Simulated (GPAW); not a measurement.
# CsSrF3 (Pm-3m) in GPAW: convergence with plane-wave cutoff (eV)

Aim: find how far plane-wave cutoff (eV) must go before the results for CsSrF3 settle, at LDA. This setting moves, with any that are tied to it; all else stays.

Everything below comes from runs of GPAW 26.7.0. Logs are shortened: lines on timing, memory, paths and dates and some standing lists are left out, and cuts for length are marked. The log counts tension as positive stress, the text compression.

**1. Starting point**

The structure is cubic, space group Pm-3m (No. 221). The conventional cell has a = 4.763 Å, b = 4.763 Å, c = 4.763 Å, α = 90.00°, β = 90.00°, γ = 90.00°. Cs (site symmetry m-3m) is surrounded by 12 F at 3.37 Å. Around Sr (site symmetry m-3m) lie 6 F at 2.38 Å. Around F (site symmetry 4/mmm) lie 2 Sr at 2.38 Å.

The cell comes from a database or a generator and needn't be the stable form of this composition.

**2. With plane-wave cutoff (eV) 300**

File run.py:

```python
from ase.dft.bandgap import bandgap
from ase.io import read, write
from ase.units import GPa
from gpaw import GPAW, PW

atoms = read('POSCAR')

calc = GPAW(mode=PW(300),
            xc='LDA',
            kpts={'size': (4, 4, 4), 'gamma': True},
            occupations={'name': 'fermi-dirac', 'width': 0.05},
            nbands=34,
            convergence={'density': 1e-05, 'energy': 1e-05},
            maxiter=100,
            txt='gpaw.txt')
atoms.calc = calc
energy = atoms.get_potential_energy()
forces = atoms.get_forces()
stress = atoms.get_stress()
calc.write('gs.gpw')
write('result.traj', atoms)
print(f'Energy: {energy:.6f} eV')
print('Forces (eV/A):')
print(forces.round(4))
print('Stress (GPa):', (stress / GPa).round(3))
print('Fermi level:', round(calc.get_fermi_level(), 4), 'eV')
print(f'Gap: {bandgap(calc)[0]:.4f} eV, direct: {bandgap(calc, direct=True)[0]:.4f} eV')
```

File POSCAR:

```
CsSrF3
1.0
    4.7632470100      0.0000000000      0.0000000000
    0.0000000000      4.7632470100      0.0000000000
    0.0000000000      0.0000000000      4.7632470100
Cs Sr F
1 1 3
Direct
    0.0000000000      0.0000000000      0.0000000000
    0.5000000000      0.5000000000      0.5000000000
    0.5000000000      0.5000000000      0.0000000000
    0.5000000000      0.0000000000      0.5000000000
    0.0000000000      0.5000000000      0.5000000000
```

Potentials or basis: the program's PAW data sets (release 1.2.1) made for this functional, pw.

On the command line:

```bash
> OMP_NUM_THREADS=1 python run.py
```

It took 5.2 s on 1 thread of Intel Xeon 6975P-C (Granite Rapids), shared host; peak memory 0.15 GiB.

What came out:

| Property | Result |
| --- | --- |
| Free energy | -4.2102 eV |
| Pressure | -121.0 GPa |
| Band gap on the k mesh | 5.80 eV, indirect (least direct gap 6.07 eV) |

**3. With plane-wave cutoff (eV) 350**

Edit run.py of step 2 so:

```diff
@@ -7,3 +7,3 @@
 
-calc = GPAW(mode=PW(300),
+calc = GPAW(mode=PW(350),
             xc='LDA',
```

POSCAR is that of step 2.

Potentials or basis: the program's PAW data sets (release 1.2.1) made for this functional, pw.

On the command line:

```bash
> OMP_NUM_THREADS=1 python run.py
```

It took 7.1 s on 1 thread of Intel Xeon 6975P-C (Granite Rapids), shared host; peak memory 0.15 GiB.

Results:

```yaml
Free_energy: -17.7477 eV
Pressure: -64.1 GPa
Band_gap_on_the_k_mesh: 5.96 eV, direct
```

**4. With plane-wave cutoff (eV) 400**

Edit run.py of step 3 so:

```diff
@@ -7,3 +7,3 @@
 
-calc = GPAW(mode=PW(350),
+calc = GPAW(mode=PW(400),
             xc='LDA',
```

POSCAR is that of step 3.

On the command line:

```bash
> OMP_NUM_THREADS=1 python run.py
```

Wall time 8.1 s (1 thread of Intel Xeon 6975P-C (Granite Rapids), shared host); peak memory 0.16 GiB.

What came out:

```
Free energy            : -23.7087 eV
Pressure               : -30.7 GPa
Band gap on the k mesh : 6.02 eV, indirect (least direct gap 6.04 eV)
```

**5. With plane-wave cutoff (eV) 500**

Edit run.py of step 4 so:

```diff
@@ -7,3 +7,3 @@
 
-calc = GPAW(mode=PW(400),
+calc = GPAW(mode=PW(500),
             xc='LDA',
```

POSCAR is that of step 4.

On the command line:

```bash
> OMP_NUM_THREADS=1 python run.py
```

Wall time 8.8 s (1 thread of Intel Xeon 6975P-C (Granite Rapids), shared host); peak memory 0.18 GiB.

Results:

| Quantity | Value |
| --- | --- |
| Free energy | -26.7051 eV |
| Pressure | -6.9 GPa |
| Band gap on the k mesh | 6.05 eV, direct |

**6. With plane-wave cutoff (eV) 600**

Edit run.py of step 5 so:

```diff
@@ -7,3 +7,3 @@
 
-calc = GPAW(mode=PW(500),
+calc = GPAW(mode=PW(600),
             xc='LDA',
```

POSCAR is that of step 5.

Potentials or basis: the program's PAW data sets (release 1.2.1) made for this functional, pw.

On the command line:

```bash
> OMP_NUM_THREADS=1 python run.py
```

Wall time 13 s (1 thread of Intel Xeon 6975P-C (Granite Rapids), shared host); peak memory 0.19 GiB.

Results (log left out):

```
Free energy            : -26.9619 eV
Pressure               : -3.2 GPa
Band gap on the k mesh : 6.05 eV, direct
```

**7. With plane-wave cutoff (eV) 700**

Edit run.py of step 6 so:

```diff
@@ -7,3 +7,3 @@
 
-calc = GPAW(mode=PW(600),
+calc = GPAW(mode=PW(700),
             xc='LDA',
```

POSCAR is that of step 6.

On the command line:

```bash
> OMP_NUM_THREADS=1 python run.py
```

It took 15 s on 1 thread of Intel Xeon 6975P-C (Granite Rapids), shared host; peak memory 0.21 GiB.

Results (log left out):

- Free energy: -27.0051 eV
- Pressure: -3.5 GPa
- Band gap on the k mesh: 6.05 eV, direct

**8. With plane-wave cutoff (eV) 800**

Edit run.py of step 7 so:

```diff
@@ -7,3 +7,3 @@
 
-calc = GPAW(mode=PW(700),
+calc = GPAW(mode=PW(800),
             xc='LDA',
```

POSCAR is that of step 7.

On the command line:

```bash
> OMP_NUM_THREADS=1 python run.py
```

Run time: 15 s. Hardware: 1 thread of Intel Xeon 6975P-C (Granite Rapids), shared host; peak memory 0.23 GiB.

Results (log left out):

```yaml
Free_energy: -27.1069 eV
Pressure: -3.9 GPa
Band_gap_on_the_k_mesh: 6.05 eV, direct
```

**9. With plane-wave cutoff (eV) 1000**

Edit run.py of step 8 so:

```diff
@@ -7,3 +7,3 @@
 
-calc = GPAW(mode=PW(800),
+calc = GPAW(mode=PW(1000),
             xc='LDA',
```

POSCAR is that of step 8.

Potentials or basis: the program's PAW data sets (release 1.2.1) made for this functional, pw.

On the command line:

```bash
> OMP_NUM_THREADS=1 python run.py
```

It took 24 s on 1 thread of Intel Xeon 6975P-C (Granite Rapids), shared host; peak memory 0.27 GiB.

The run converged. Its results:

* Free energy: -27.3055 eV
* Pressure: -3.6 GPa
* Band gap on the k mesh: 6.05 eV, direct

**10. With plane-wave cutoff (eV) 1200**

Edit run.py of step 9 so:

```diff
@@ -7,3 +7,3 @@
 
-calc = GPAW(mode=PW(1000),
+calc = GPAW(mode=PW(1200),
             xc='LDA',
```

POSCAR is that of step 9.

Potentials or basis: the program's PAW data sets (release 1.2.1) made for this functional, pw.

On the command line:

```bash
> OMP_NUM_THREADS=1 python run.py
```

gpaw.txt:

```text
__  _  _
 | _ |_)|_||  |
 |__||  | ||/\| - 26.7.0

Input parameters:
  mode=PW(ecut=1200.0),
  convergence={'density': 1e-05, 'energy': 1e-05},
  kpts=MonkhorstPack(size=(4, 4, 4), gamma=True),
  maxiter=100,
  nbands=34,
  occupations=Occupations(name='fermi-dirac', width=0.05),
  xc=XC(name='LDA')

Diagonalizing LCAO Hamiltonian
Converting LCAO to pw mode
    .-----------.
   /|           |
  / |           |
 *  |           |
 |  |           |
 |F |   Sr      |
 |  .--F--------.
 | /           /
 |/     F     /
 Cs----------*

Atoms  # Å, Bohr magnetons
|   | symbol |        x |        y |        z |    initial magnetic moments |
|---|--------|----------|----------|----------|-----------------------------|
| 0 |     Cs | 0.000000 | 0.000000 | 0.000000 | ( 0.0000,  0.0000,  0.0000) |
| 1 |     Sr | 2.381624 | 2.381624 | 2.381624 | ( 0.0000,  0.0000,  0.0000) |
| 2 |      F | 2.381624 | 2.381624 | 0.000000 | ( 0.0000,  0.0000,  0.0000) |
| 3 |      F | 2.381624 | 0.000000 | 2.381624 | ( 0.0000,  0.0000,  0.0000) |
| 4 |      F | 0.000000 | 2.381624 | 2.381624 | ( 0.0000,  0.0000,  0.0000) |

Unit cell  # Å
| periodic |        x |        y |        z |  lengths |    angles |
|----------|----------|----------|----------|----------|-----------|
|      yes | 4.763247 | 0.000000 | 0.000000 | 4.763247 | 90.000000 |
|      yes | 0.000000 | 4.763247 | 0.000000 | 4.763247 | 90.000000 |
|      yes | 0.000000 | 0.000000 | 4.763247 | 4.763247 | 90.000000 |

Number of symmetries: 48
Symmetry operations  # r_c * U_cc + t_c -> r_c
|    | kind |            matrix            |
|----|------|------------------------------|
|  0 |  E   |  1, 0, 0,  0, 1, 0,  0, 0, 1 |
|  1 |  σ   |  1, 0, 0,  0, 1, 0,  0, 0,-1 |
|  2 |  σ   |  1, 0, 0,  0, 0, 1,  0, 1, 0 |
|  3 |  C4  |  1, 0, 0,  0, 0, 1,  0,-1, 0 |
|  4 |  C4  |  1, 0, 0,  0, 0,-1,  0, 1, 0 |
|  5 |  σ   |  1, 0, 0,  0, 0,-1,  0,-1, 0 |
|  6 |  σ   |  1, 0, 0,  0,-1, 0,  0, 0, 1 |
|  7 |  C2  |  1, 0, 0,  0,-1, 0,  0, 0,-1 |
|  8 |  σ   |  0, 1, 0,  1, 0, 0,  0, 0, 1 |
|  9 |  C2  |  0, 1, 0,  1, 0, 0,  0, 0,-1 |
| 10 |  C3  |  0, 1, 0,  0, 0, 1,  1, 0, 0 |
| 11 |  S6  |  0, 1, 0,  0, 0, 1, -1, 0, 0 |
| 12 |  S6  |  0, 1, 0,  0, 0,-1,  1, 0, 0 |
| 13 |  C3  |  0, 1, 0,  0, 0,-1, -1, 0, 0 |
| 14 |  C4  |  0, 1, 0, -1, 0, 0,  0, 0, 1 |
| 15 |  S4  |  0, 1, 0, -1, 0, 0,  0, 0,-1 |
| 16 |  C3  |  0, 0, 1,  1, 0, 0,  0, 1, 0 |
| 17 |  S6  |  0, 0, 1,  1, 0, 0,  0,-1, 0 |
| 18 |  σ   |  0, 0, 1,  0, 1, 0,  1, 0, 0 |
| 19 |  C4  |  0, 0, 1,  0, 1, 0, -1, 0, 0 |
| 20 |  C2  |  0, 0, 1,  0,-1, 0,  1, 0, 0 |
| 21 |  S4  |  0, 0, 1,  0,-1, 0, -1, 0, 0 |
| 22 |  S6  |  0, 0, 1, -1, 0, 0,  0, 1, 0 |
| 23 |  C3  |  0, 0, 1, -1, 0, 0,  0,-1, 0 |
| 24 |  S6  |  0, 0,-1,  1, 0, 0,  0, 1, 0 |
| 25 |  C3  |  0, 0,-1,  1, 0, 0,  0,-1, 0 |
| 26 |  C4  |  0, 0,-1,  0, 1, 0,  1, 0, 0 |
| 27 |  σ   |  0, 0,-1,  0, 1, 0, -1, 0, 0 |
| 28 |  S4  |  0, 0,-1,  0,-1, 0,  1, 0, 0 |
| 29 |  C2  |  0, 0,-1,  0,-1, 0, -1, 0, 0 |
| 30 |  C3  |  0, 0,-1, -1, 0, 0,  0, 1, 0 |
| 31 |  S6  |  0, 0,-1, -1, 0, 0,  0,-1, 0 |
| 32 |  C4  |  0,-1, 0,  1, 0, 0,  0, 0, 1 |
| 33 |  S4  |  0,-1, 0,  1, 0, 0,  0, 0,-1 |
| 34 |  S6  |  0,-1, 0,  0, 0, 1,  1, 0, 0 |
| 35 |  C3  |  0,-1, 0,  0, 0, 1, -1, 0, 0 |
| 36 |  C3  |  0,-1, 0,  0, 0,-1,  1, 0, 0 |
| 37 |  S6  |  0,-1, 0,  0, 0,-1, -1, 0, 0 |
| 38 |  σ   |  0,-1, 0, -1, 0, 0,  0, 0, 1 |
| 39 |  C2  |  0,-1, 0, -1, 0, 0,  0, 0,-1 |
| 40 |  σ   | -1, 0, 0,  0, 1, 0,  0, 0, 1 |
| 41 |  C2  | -1, 0, 0,  0, 1, 0,  0, 0,-1 |
| 42 |  C2  | -1, 0, 0,  0, 0, 1,  0, 1, 0 |
| 43 |  S4  | -1, 0, 0,  0, 0, 1,  0,-1, 0 |
| 44 |  S4  | -1, 0, 0,  0, 0,-1,  0, 1, 0 |
| 45 |  C2  | -1, 0, 0,  0, 0,-1,  0,-1, 0 |
| 46 |  C2  | -1, 0, 0,  0,-1, 0,  0, 0, 1 |
| 47 |  i   | -1, 0, 0,  0,-1, 0,  0, 0,-1 |

BZ-sampling:
  Number of BZ points: 64
  Number of IBZ points: 10

  Monkhorst-Pack size: [4, 4, 4]
  Monkhorst-Pack shift: [0.125, 0.125, 0.125]

K-points  # in reciprocal-cell coordinates
|   |                                coordinates |     weight |
|---|--------------------------------------------|------------|
| 0 | (  0.00000000,   0.00000000,   0.00000000) | 0.01562500 |
| 1 | (  0.25000000,   0.00000000,   0.00000000) | 0.09375000 |
| 2 | (  0.25000000,   0.25000000,   0.00000000) | 0.18750000 |
| 3 | (  0.25000000,   0.25000000,   0.25000000) | 0.12500000 |
| 4 | (  0.50000000,   0.00000000,   0.00000000) | 0.04687500 |
| 5 | (  0.50000000,   0.25000000,   0.00000000) | 0.18750000 |
| 6 | (  0.50000000,   0.25000000,   0.25000000) | 0.18750000 |
| 7 | (  0.50000000,   0.50000000,   0.00000000) | 0.04687500 |
| 8 | (  0.50000000,   0.50000000,   0.25000000) | 0.09375000 |
| 9 | (  0.50000000,   0.50000000,   0.50000000) | 0.01562500 |

Plane wave coefficients: 10251
Cutoff: 1200.0 eV

Spin-components: 1 (collinear spins)
Bands:           34
Projectors:      25
Spin-degeneracy: 2
Datatype:        complex128

Parallelization:
  kpt:    1
  domain: 1
  band:   1

Density:
  Valence electrons: 40.0
  Components: 1
  Grid points: [40 40 40]
  Charge: 0.0  # |e|

Potential:
  Grid points: [40 40 40]

species:
  Cs:
    name:    Caesium
    Z:       55.0
    valence: 9
    core:    46
    charge:  0.0  # [|e|]
    compensation charges:
      type: gauss
      rc: 0.33  # [Å]
      lmax: 2
    cutoffs:
      filter: 2.06  # [Å]
      core: 2.51  # [Å]
    projectors
    | kind |    occ | energy [eV] | rcut [Å] |
    |------|--------|-------------|----------|
    |   5s |  2.000 |     -26.872 |    1.164 |
    |   6s |  1.000 |      -2.224 |    1.164 |
    |   5p |  6.000 |     -13.611 |    1.058 |
    |    p |        |      13.601 |    1.058 |
    |    d |        |       0.000 |    1.058 |

    Using partial waves for Cs as LCAO basis

  Sr:
    name:    Strontium
    Z:       38.0
    valence: 10
    core:    28
    charge:  0.0  # [|e|]
    compensation charges:
      type: gauss
      rc: 0.40  # [Å]
      lmax: 2
    cutoffs:
      filter: 2.39  # [Å]
      core: 1.85  # [Å]
    projectors
    | kind |    occ | energy [eV] | rcut [Å] |
    |------|--------|-------------|----------|
    |   4s |  2.000 |     -40.901 |    1.291 |
    |   5s |  2.000 |      -3.641 |    1.291 |
    |   4p |  6.000 |     -22.864 |    1.291 |
    |    p |        |       4.348 |    1.291 |
    |    d |        |       0.000 |    1.254 |

    Using partial waves for Sr as LCAO basis

  F:
    name:    Fluorine
    Z:       9.0
    valence: 7
    core:    2
    charge:  0.0  # [|e|]
    compensation charges:
      type: gauss
      rc: 0.20  # [Å]
      lmax: 2
    cutoffs:
      filter: 1.14  # [Å]
      core: 0.74  # [Å]
    projectors
    | kind |    occ | energy [eV] | rcut [Å] |
    |------|--------|-------------|----------|
    |   2s |  2.000 |     -29.647 |    0.635 |
    |   2p |  5.000 |     -11.293 |    0.635 |
    |    s |        |      -2.435 |    0.635 |
    |    p |        |      15.918 |    0.635 |
    |    d |        |       0.000 |    0.635 |

    Using partial waves for F as LCAO basis

Reference energy: -306127.876706  # eV

eigensolver:
  PPCG
  Converge bands: occupied
  niter=2

density mixing:
  MSR1-Mixer
  Pratt-step length: 0.05
  Maximum mixing coefficient: 0.75
  Old densities: 10
  SVD Regularization: 0.005
  Good broyden scale: 1.0
  Trust region scale: 1.0
  Backstep threshold: 4.0
  History deletion threshold: 6.0
  Fourier metric: weight=20.0, sigma=0.015

occupation numbers:
  Fermi-Dirac:
    width: 0.0500  # eV

poisson solver:
  ecut: 9600.0  # eV

xc functional:
  name: None

convergence criteria:
- Maximum integral of absolute [dens]ity change: 1e-05 electrons / valence electron
- Maximum [total energy] change in last 3 cyles: 1e-05 eV / valence electron
- Maximum integral of absolute [eigenst]ate change: 4e-08 eV^2 / valence electron
maximum number of iterations: 100

SCF iterations
|iter     | |      energy | eigst |  dens |
|---------|-|-------------|-------|-------|
|iter:   1| |  -29.430238 | +0.13 |       |
|iter:   2| |  -28.978610 | -1.76 | -1.12 |
|iter:   3| |  -27.480465 | -0.62 | -1.17 |
|iter:   4| |  -27.401855 | -2.75 | -1.55 |
|iter:   5| |  -27.383610 | -3.06 | -1.83 |
|iter:   6| |  -27.383690 | -4.71 | -2.59 |
|iter:   7| |  -27.383724c| -6.03 | -3.14 |
|iter:   8| |  -27.383726c| -6.73 | -3.69 |
|iter:   9| |  -27.383726c| -7.99c| -5.02c|

Converged in 9 steps
Energy contributions relative to reference atoms: (reference = -306127.876706)

Energy contributions:
  Kinetic:          22.300016
  Coulomb:         -20.793413
  Zero:             -0.590143
  External:          0.000000
  Xc:              -28.300188
  Entropy:          -0.000000
  Spinorbit:         0.000000
  ----------------------------
  Free energy:     -27.383726
  Extrapolated:    -27.383726

dipole moment: (-41.020036, -41.020036, -41.020036)  # |e|*Ang

Fermi level: 2.382
Eigenvalues  # (at kpt = [0.000, 0.000, 0.000])
| band index |      eig [eV] | occ [0-2] |
|------------|---------------|-----------|
|          0 |       -29.286 |     2.000 |
|        ... |               |           |
|         12 |        -0.042 |     2.000 |
|         13 |        -0.042 |     2.000 |
|         14 |         0.028 |     2.000 |
|         15 |         0.028 |     2.000 |
|         16 |         0.028 |     2.000 |
|         17 |         0.288 |     2.000 |
[... 8 lines left out ...]
|         26 |        12.399 |     0.000 |
|         27 |        12.399 |     0.000 |
|        ... |               |           |
|         33 |        15.924 |     0.000 |

Gap: 6.052 eV
Transition (v -> c):
  (s=0, k=0, n=19, [0.00, 0.00, 0.00]) -> (s=0, k=0, n=20, [0.00, 0.00, 0.00])
No difference between direct/indirect transitions

Forces  # eV/Ang
|        x |        y |        z |
|----------|----------|----------|
|  0.00000 |  0.00000 |  0.00000 |  # Cs   0
| -0.00000 | -0.00000 | -0.00000 |  # Sr   1
| -0.00000 | -0.00000 |  0.00000 |  # F    2
| -0.00000 |  0.00000 | -0.00000 |  # F    3
|  0.00000 | -0.00000 | -0.00000 |  # F    4

Stress tensor  # eV/Ang^3
|        x |        y |        z |
|----------|----------|----------|
| 0.019951 | 0.000000 | 0.000000 |
| 0.000000 | 0.019951 | 0.000000 |
| 0.000000 | 0.000000 | 0.019951 |

# Writing to gs.gpw (mode='')
```

Run time: 30 s. Hardware: 1 thread of Intel Xeon 6975P-C (Granite Rapids), shared host; peak memory 0.33 GiB.

What came out:

```
Free energy            : -27.3837 eV
Pressure               : -3.2 GPa
Band gap on the k mesh : 6.05 eV, direct
```

**11. Summary**

| plane-wave cutoff (eV) | energy less the tightest run, at zero smearing (meV/atom) | pressure (GPa) | gap on the mesh (eV) | SCF cycles | CPU time (s) | peak memory (GiB) |
| --- | --- | --- | --- | --- | --- | --- |
| 300 | 4634.70 | -120.98 | 5.799 | 10 | 5.2 | 0.15 |
| 350 | 1927.21 | -64.09 | 5.963 | 10 | 7 | 0.15 |
| 400 | 735.01 | -30.71 | 6.025 | 10 | 8 | 0.16 |
| 500 | 135.73 | -6.90 | 6.050 | 10 | 8.8 | 0.18 |
| 600 | 84.37 | -3.16 | 6.049 | 10 | 13 | 0.19 |
| 700 | 75.73 | -3.48 | 6.048 | 10 | 15 | 0.21 |
| 800 | 55.36 | -3.90 | 6.049 | 10 | 15 | 0.23 |
| 1000 | 15.65 | -3.64 | 6.051 | 9 | 24 | 0.27 |
| 1200 | 0.00 | -3.20 | 6.052 | 9 | 30 | 0.33 |

Against the tightest run, the gap on the mesh stays within 0.01 eV from 500 on. Not settled before the last step: the energy (to 1 meV/atom), the pressure (to 0.1 GPa). The tightest run that finished is the yardstick and may itself not be fully converged.

Caveats: spin-orbit coupling is left out, which moves the levels of the heavy elements.
